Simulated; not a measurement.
# Rh: scans of the energy surface, part 2 of 3

Aim: for Rh, compute the harmonic modes and freeze in mode 4 at growing amplitude.

DFT PBEsol, scalar-relativistic, plane waves, PAW. The steps go on from the part before.

## (9) Variant: hubbard.sites [{species: Rh, l: d, u_eff: 5.0}], hubbard.double_counting fll

input.yaml

```yaml
crystal:
  lattice:
    - [0.0, -1.90155, -1.90155]
    - [0.0, 1.90155, -1.90155]
    - [3.8031, 0.0, 0.0]
  atoms:
    - { symbol: Rh, position: [0.4763350951, 0.5236649049, 0.5] }
    - { symbol: Rh, position: [0.0236649049, -0.0236649049, 0.0] }
basis:
  ecutwfc: 420
kpoints:
  mp_grid: { grid: [18, 18, 12] }
hamiltonian:
  xc: pbesol
  hubbard: { sites: [{ species: Rh, l: d, u_eff: 5.0 }], double_counting: fll }
scf:
  occupations: { method: gaussian, width: 0.15 }
output:
  forces: true
  eigenvalues: true
  stress: true
```

Command:

```console
$ dft run input.yaml --threads 2 --pin off --max-ram 5120MiB --backend cpu --events-out ev --progress --plain --runs-dir out
```

Standard output, shortened:

```text
Warning: RAYON_NUM_THREADS=2 ignored (pool sized by the plan → 2); use --threads N
Rh: projections on atomic orbitals take those of the free atom [Ar 3d10] 4s2 4p6 4d8 5s1, of charge +0.00 (hamiltonian.pseudopotentials.projection_atoms); the dataset's partial waves leave at most 8.9e-6 of an orbital's norm unspanned inside its sphere
[...]
Pseudopotentials: kind: paw
Pseudopotential: Rh, paw, valence charge 17, recommended cutoff 420 eV (normal), Rh.paw
[...]
Fermi energy:    21.022355 eV
[...]
--- Forces (eV/Å), atoms counted from 1 ---
  atom   1  Rh     0.00000000    -1.17144740     0.00000000
  atom   2  Rh     0.00000000     1.17144740     0.00000000
[...]
--- Stress (GPa, compression-positive) ---
       -0.478100       0.000000       0.000000
        0.000000      -1.589392       0.000000
        0.000000       0.000000      -5.934312
  P = ⅓ Tr σ = -2.6673 GPa (-26.673 kbar)
--- Band table (eV; the first three rows and the last of 637) ---
[... band rows left out ...]
[...]
Occupation matrices written to <dir>
```

It took 17 s on 2 threads of Arm Neoverse V1, shared host; peak memory 0.74 GiB.

| run | ending | energy change | pressure (GPa) | gap (eV) | force (eV/Å) | cycles | time |
| --- | --- | --- | --- | --- | --- | --- | --- |
| step 8 | converged | 0 | -2.8 | 0.00 | 1.17 | 6 | 12 s |
| variant | converged | +3.64 eV/atom (Hubbard term changed: no physical gain or loss) | -2.7 | 0.00 | 1.17 | 8 | 17 s |

Changing the Hubbard U and double counting of the Hubbard term moves the energy by +3.64 eV/atom. The U term adds an energy of its own, so the shift says nothing about which run is better.

## (10) x = -0.060 Å

input.yaml

```yaml
crystal:
  lattice:
    - [0.0, -1.90155, -1.90155]
    - [0.0, 1.90155, -1.90155]
    - [3.8031, 0.0, 0.0]
  atoms:
    - { symbol: Rh, position: [0.5157766033, 0.4842233967, 0.5] }
    - { symbol: Rh, position: [-0.0157766033, 0.0157766033, 0.0] }
basis:
  ecutwfc: 420
kpoints:
  mp_grid: { grid: [18, 18, 12] }
hamiltonian:
  xc: pbesol
scf:
  occupations: { method: gaussian, width: 0.15 }
output:
  forces: true
  stress: true
  eigenvalues: true
```

Command:

```console
$ dft run input.yaml --threads 2 --pin off --max-ram 5120MiB --backend cpu --events-out ev --progress --plain --runs-dir out
```

Standard output, shortened:

```text
Warning: RAYON_NUM_THREADS=2 ignored (pool sized by the plan → 2); use --threads N
[...]
[... 3 set-up lines as earlier in the session ...]
[...]
Crystal: 2 atoms, lattice volume = 27.503 Å³
Basis set: ecut = 420 eV, 537 PW (Γ), exchange–correlation on 36×36×54 points (8 copies of the dense FFT grid, shifted against one another)
[...]
Entropy (-TS):   -0.029380 eV (-14.690 meV/atom)
Fermi energy:    22.247617 eV
[...]
--- Forces (eV/Å), atoms counted from 1 ---
  atom   1  Rh     0.00000000     0.77000370     0.00000000
  atom   2  Rh     0.00000000    -0.77000370     0.00000000
[...]
--- Stress (GPa, compression-positive) ---
       -3.355371       0.000000       0.000000
        0.000000      -3.421764       0.000000
        0.000000       0.000000      -5.445869
  P = ⅓ Tr σ = -4.0743 GPa (-40.743 kbar)
--- Band table (eV; the first three rows and the last of 637) ---
[... band rows left out ...]
[...]
```

Wall time 8.9 s (2 threads of Arm Neoverse V1, shared host); peak memory 0.6 GiB.

## (11) Changing settings: basis.precision f64, hubbard.sites [{species: Rh, l: d, u_eff: 5.0}], hubbard.double_counting fll, eigensolver.kind davidson

Edit input.yaml of step 10 so:

```diff
@@ -10,2 +10,3 @@
   ecutwfc: 420
+  precision: f64
 kpoints:
@@ -14,7 +15,9 @@
   xc: pbesol
+  hubbard: { sites: [{ species: Rh, l: d, u_eff: 5.0 }], double_counting: fll }
 scf:
   occupations: { method: gaussian, width: 0.15 }
+  eigensolver: { kind: davidson }
 output:
   forces: true
+  eigenvalues: true
   stress: true
-  eigenvalues: true
```

Command:

```console
$ dft run input.yaml --threads 2 --pin off --max-ram 5120MiB --backend cpu --events-out ev --progress --plain --runs-dir out
```

Standard output, shortened:

```text
Warning: RAYON_NUM_THREADS=2 ignored (pool sized by the plan → 2); use --threads N
Rh: projections on atomic orbitals take those of the free atom [Ar 3d10] 4s2 4p6 4d8 5s1, of charge +0.00 (hamiltonian.pseudopotentials.projection_atoms); the dataset's partial waves leave at most 8.9e-6 of an orbital's norm unspanned inside its sphere
[...]
[... 2 set-up lines as earlier in the session ...]
[...]
Fermi energy:    21.008436 eV
[...]
--- Forces (eV/Å), atoms counted from 1 ---
  atom   1  Rh     0.00000000     0.77516573     0.00000000
  atom   2  Rh     0.00000000    -0.77516573     0.00000000
[...]
--- Stress (GPa, compression-positive) ---
       -2.853759       0.000000       0.000000
        0.000000      -3.489535       0.000000
        0.000000       0.000000      -5.411616
  P = ⅓ Tr σ = -3.9183 GPa (-39.183 kbar)
--- Band table (eV; the first three rows and the last of 637) ---
[... band rows left out ...]
[...]
Occupation matrices written to <dir>
```

Run time: 21 s. Hardware: 2 threads of Arm Neoverse V1, shared host; peak memory 0.72 GiB.

| run | ending | energy change | pressure (GPa) | gap (eV) | force (eV/Å) | cycles | time |
| --- | --- | --- | --- | --- | --- | --- | --- |
| step 10 | converged | 0 | -4.1 | 0.00 | 0.77 | 6 | 8.9 s |
| variant | converged | +3.64 eV/atom (Hubbard term changed: no physical gain or loss) | -3.9 | 0.00 | 0.78 | 8 | 21 s |

Changing the arithmetic precision, Hubbard U, double counting of the Hubbard term and solver moves the energy by +3.64 eV/atom. The U term adds an energy of its own, so the shift says nothing about which run is better. Cost: 8 SCF cycles against 6, 21 s against 8.9 s.

## (12) At x = 0.030 Å

Edit input.yaml of step 10 so:

```diff
@@ -6,4 +6,4 @@
   atoms:
-    - { symbol: Rh, position: [0.5157766033, 0.4842233967, 0.5] }
-    - { symbol: Rh, position: [-0.0157766033, 0.0157766033, 0.0] }
+    - { symbol: Rh, position: [0.4921116984, 0.5078883016, 0.5] }
+    - { symbol: Rh, position: [0.0078883016, -0.0078883016, 0.0] }
 basis:
```

Command:

```console
$ dft run input.yaml --threads 2 --pin off --max-ram 5120MiB --backend cpu --events-out ev --progress --plain --runs-dir out
```

Standard output, shortened:

```text
[...]
SCF converged after 6 iterations
Free energy (F): -12677.487082 eV
[...]
E sigma→0 (E₀):  -12677.472808 eV
Entropy (-TS):   -0.028548 eV (-14.274 meV/atom)
Fermi energy:    22.238726 eV
[...]
--- Forces (eV/Å), atoms counted from 1 ---
  atom   1  Rh     0.00000000    -0.38177612     0.00000000
  atom   2  Rh     0.00000000     0.38177612     0.00000000
[...]
--- Stress (GPa, compression-positive) ---
       -4.738349       0.000000       0.000000
        0.000000      -4.654505       0.000000
        0.000000       0.000000      -5.151621
  P = ⅓ Tr σ = -4.8482 GPa (-48.482 kbar)
--- Band table (eV; the first three rows and the last of 637) ---
  k-point 0: bands = ["-56.5834", "-56.4316", "-24.7700", "-24.3413", "-24.3375", "-24.0704", "-24.0691", "-24.0686", "14.1840", "15.8839", "16.2593", "19.1274", "19.1281", "19.1461", "21.2345", "21.2593", "22.7860", "23.2060", "23.2304", "25.4141", "34.4332"]
[...]
```

It took 8.8 s on 2 threads of Arm Neoverse V1, shared host; peak memory 0.6 GiB.

## (13) Variant: ecutwfc 58.8 Ry, xc lda

Edit input.yaml of step 12 so:

```diff
@@ -9,3 +9,3 @@
 basis:
-  ecutwfc: 420
+  ecutwfc: "58.8 Ry"
 kpoints:
@@ -13,3 +13,3 @@
 hamiltonian:
-  xc: pbesol
+  xc: lda
 scf:
@@ -18,3 +18,3 @@
   forces: true
+  eigenvalues: true
   stress: true
-  eigenvalues: true
```

Command:

```console
$ dft run input.yaml --threads 2 --pin off --max-ram 5120MiB --backend cpu --events-out ev --progress --plain --runs-dir out
```

Standard output, shortened:

```text
Warning: RAYON_NUM_THREADS=2 ignored (pool sized by the plan → 2); use --threads N
[...]
[... 2 set-up lines as earlier in the session ...]
Functional definition: SPW92
[...]
Crystal: 2 atoms, lattice volume = 27.503 Å³
Basis set: ecut = 800.0147556320471 eV, 1417 PW (Γ)
Bands: 21, of which v1, the nominal top of the filled ones, is band 17 counted from 1 (16 counted from 0)
[... 1 set-up line as earlier in the session ...]
[...]
Entropy (-TS):   -0.028592 eV (-14.296 meV/atom)
Fermi energy:    22.062817 eV
[...]
--- Forces (eV/Å), atoms counted from 1 ---
  atom   1  Rh     0.00000000    -0.36260182     0.00000000
  atom   2  Rh     0.00000000     0.36260182     0.00000000
[...]
--- Stress (GPa, compression-positive) ---
      -10.879905       0.000000       0.000000
        0.000000     -10.786403       0.000000
        0.000000       0.000000     -11.280271
  P = ⅓ Tr σ = -10.9822 GPa (-109.822 kbar)
--- Band table (eV; the first three rows and the last of 637) ---
[... band rows left out ...]
[...]
```

Run time: 20 s. Hardware: 2 threads of Arm Neoverse V1, shared host; peak memory 0.93 GiB.

| run | ending | energy change | pressure (GPa) | gap (eV) | force (eV/Å) | cycles | time |
| --- | --- | --- | --- | --- | --- | --- | --- |
| step 12 | converged | - | -4.8 | 0.00 | 0.38 | 6 | 8.8 s |
| variant | converged | not comparable | -11.0 | 0.00 | 0.36 | 6 | 20 s |

After a change of functional the difference of the totals has no physical meaning; the pressure goes from -4.8 to -11.0 GPa. The cutoff changed too. Cost: 20 s against 8.8 s.

## (14) x = 0.105 Å

Edit input.yaml of step 12 so:

```diff
@@ -6,4 +6,4 @@
   atoms:
-    - { symbol: Rh, position: [0.4921116984, 0.5078883016, 0.5] }
-    - { symbol: Rh, position: [0.0078883016, -0.0078883016, 0.0] }
+    - { symbol: Rh, position: [0.4723909442, 0.5276090558, 0.5] }
+    - { symbol: Rh, position: [0.0276090558, -0.0276090558, 0.0] }
 basis:
```

Command:

```console
$ dft run input.yaml --threads 2 --pin off --max-ram 5120MiB --backend cpu --events-out ev --progress --plain --runs-dir out
```

Standard output, shortened:

```text
Warning: RAYON_NUM_THREADS=2 ignored (pool sized by the plan → 2); use --threads N
[...]
[... 3 set-up lines as earlier in the session ...]
[...]
Crystal: 2 atoms, lattice volume = 27.503 Å³
Basis set: ecut = 420 eV, 537 PW (Γ), exchange–correlation on 36×36×54 points (8 copies of the dense FFT grid, shifted against one another)
[...]
Entropy (-TS):   -0.031840 eV (-15.920 meV/atom)
Fermi energy:    22.271842 eV
[...]
--- Forces (eV/Å), atoms counted from 1 ---
  atom   1  Rh     0.00000000    -1.37105174     0.00000000
  atom   2  Rh     0.00000000     1.37105174     0.00000000
[...]
--- Stress (GPa, compression-positive) ---
        0.468086       0.000000       0.000000
        0.000000      -0.168472       0.000000
        0.000000       0.000000      -6.120836
  P = ⅓ Tr σ = -1.9404 GPa (-19.404 kbar)
--- Band table (eV; the first three rows and the last of 637) ---
[... band rows left out ...]
[...]
```

It took 8.9 s on 2 threads of Arm Neoverse V1, shared host; peak memory 0.6 GiB.

## (15) Changed: symmetry.detect false, mp_grid.grid [14, 14, 10], preconditioner ldos

input.yaml

```yaml
crystal:
  lattice:
    - [0.0, -1.90155, -1.90155]
    - [0.0, 1.90155, -1.90155]
    - [3.8031, 0.0, 0.0]
  atoms:
    - { symbol: Rh, position: [0.4723909442, 0.5276090558, 0.5] }
    - { symbol: Rh, position: [0.0276090558, -0.0276090558, 0.0] }
  symmetry: { detect: false }
basis:
  ecutwfc: 420
kpoints:
  mp_grid: { grid: [14, 14, 10] }
hamiltonian:
  xc: pbesol
scf:
  occupations: { method: gaussian, width: 0.15 }
  mixing: { preconditioner: ldos }
output:
  forces: true
  eigenvalues: true
  stress: true
```

Command:

```console
$ dft run input.yaml --threads 2 --pin off --max-ram 5120MiB --backend cpu --events-out ev --progress --plain --runs-dir out
```

Standard output, shortened:

```text
Warning: RAYON_NUM_THREADS=2 ignored (pool sized by the plan → 2); use --threads N
[...]
[... 3 set-up lines as earlier in the session ...]
[...]
Crystal: 2 atoms, lattice volume = 27.503 Å³
Basis set: ecut = 420 eV, 537 PW (Γ), exchange–correlation on 36×36×54 points (8 copies of the dense FFT grid, shifted against one another)
[...]
Entropy (-TS):   -0.030393 eV (-15.197 meV/atom)
Fermi energy:    22.260040 eV
[...]
--- Forces (eV/Å), atoms counted from 1 ---
  atom   1  Rh    -0.00000015    -1.38199040     0.00000002
  atom   2  Rh     0.00000017     1.38198894    -0.00000004
[...]
--- Stress (GPa, compression-positive) ---
        0.421523       0.000000      -0.000000
        0.000000      -0.082355      -0.000000
       -0.000000      -0.000000      -6.203097
  P = ⅓ Tr σ = -1.9546 GPa (-19.546 kbar)
--- Band table (eV; the first three rows and the last of 984) ---
[... band rows left out ...]
[...]
```

Wall time 32 s (2 threads of Arm Neoverse V1, shared host); peak memory 0.84 GiB.

| run | ending | energy change | pressure (GPa) | gap (eV) | force (eV/Å) | cycles | time |
| --- | --- | --- | --- | --- | --- | --- | --- |
| step 14 | converged | 0 | -1.9 | 0.00 | 1.37 | 6 | 8.9 s |
| variant | converged | +1.1 meV/atom | -2.0 | 0.00 | 1.38 | 6 | 32 s |

Changing the use of symmetry, k-point mesh and mixing moves the energy by +1.1 meV/atom. Mixing only sets the path, so the shift comes from the other change. The energy is not variational in the mesh, so the sign tells nothing. The other settings changed steer the path, not the converged energy, so the shift is the mesh's. Cost: 32 s against 8.9 s.

## (16) x = 0.075 Å

Edit input.yaml of step 14 so:

```diff
@@ -6,4 +6,4 @@
   atoms:
-    - { symbol: Rh, position: [0.4723909442, 0.5276090558, 0.5] }
-    - { symbol: Rh, position: [0.0276090558, -0.0276090558, 0.0] }
+    - { symbol: Rh, position: [0.4802792459, 0.5197207541, 0.5] }
+    - { symbol: Rh, position: [0.0197207541, -0.0197207541, 0.0] }
 basis:
```

Command:

```console
$ dft run input.yaml --threads 2 --pin off --max-ram 5120MiB --backend cpu --events-out ev --progress --plain --runs-dir out
```

Standard output, shortened:

```text
[...]
SCF converged after 6 iterations
Free energy (F): -12677.426495 eV
[...]
E sigma→0 (E₀):  -12677.411486 eV
Entropy (-TS):   -0.030018 eV (-15.009 meV/atom)
Fermi energy:    22.254494 eV
[...]
--- Forces (eV/Å), atoms counted from 1 ---
  atom   1  Rh     0.00000000    -0.96587178     0.00000000
  atom   2  Rh     0.00000000     0.96587178     0.00000000
[...]
--- Stress (GPa, compression-positive) ---
       -2.314649       0.000000       0.000000
        0.000000      -2.516723       0.000000
        0.000000       0.000000      -5.646804
  P = ⅓ Tr σ = -3.4927 GPa (-34.927 kbar)
--- Band table (eV; the first three rows and the last of 637) ---
  k-point 0: bands = ["-56.5844", "-56.4262", "-24.7946", "-24.3447", "-24.3220", "-24.0676", "-24.0646", "-24.0609", "14.1903", "15.8838", "16.2861", "19.0855", "19.0856", "19.1997", "21.1671", "21.3183", "22.7541", "23.0983", "23.2488", "25.4224", "34.4125"]
[...]
```

Run time: 8.8 s. Hardware: 2 threads of Arm Neoverse V1, shared host; peak memory 0.6 GiB.

## (17) Variant: ecutrho_ratio 6, mixing.algorithm anderson, mixing.beta 0.2

Edit input.yaml of step 16 so:

```diff
@@ -10,2 +10,3 @@
   ecutwfc: 420
+  ecutrho_ratio: 6
 kpoints:
@@ -16,5 +17,6 @@
   occupations: { method: gaussian, width: 0.15 }
+  mixing: { algorithm: anderson, beta: 0.2 }
 output:
   forces: true
+  eigenvalues: true
   stress: true
-  eigenvalues: true
```

Command:

```console
$ dft run input.yaml --threads 2 --pin off --max-ram 5120MiB --backend cpu --events-out ev --progress --plain --runs-dir out
```

Standard output, shortened:

```text
Warning: RAYON_NUM_THREADS=2 ignored (pool sized by the plan → 2); use --threads N
[...]
[... 3 set-up lines as earlier in the session ...]
[...]
Crystal: 2 atoms, lattice volume = 27.503 Å³
Basis set: ecut = 420 eV, 537 PW (Γ), exchange–correlation on 48×48×64 points (8 copies of the dense FFT grid, shifted against one another)
[...]
Entropy (-TS):   -0.030018 eV (-15.009 meV/atom)
Fermi energy:    22.254478 eV
[...]
--- Forces (eV/Å), atoms counted from 1 ---
  atom   1  Rh     0.00000000    -0.96590041     0.00000000
  atom   2  Rh     0.00000000     0.96590041     0.00000000
[...]
--- Stress (GPa, compression-positive) ---
       -2.314722       0.000000       0.000000
        0.000000      -2.516580       0.000000
        0.000000       0.000000      -5.646858
  P = ⅓ Tr σ = -3.4927 GPa (-34.927 kbar)
--- Band table (eV; the first three rows and the last of 637) ---
[... band rows left out ...]
[...]
```

Run time: 11 s. Hardware: 2 threads of Arm Neoverse V1, shared host; peak memory 0.6 GiB.

| run | ending | energy change | pressure (GPa) | gap (eV) | force (eV/Å) | cycles | time |
| --- | --- | --- | --- | --- | --- | --- | --- |
| step 16 | converged | 0 | -3.5 | 0.00 | 0.97 | 6 | 8.8 s |
| variant | converged | 0.0 meV/atom | -3.5 | 0.00 | 0.97 | 8 | 11 s |

Changing the numerical grids and mixing hardly moves the energy: 0.0 meV/atom.

(Continued in part 3 of 3.)
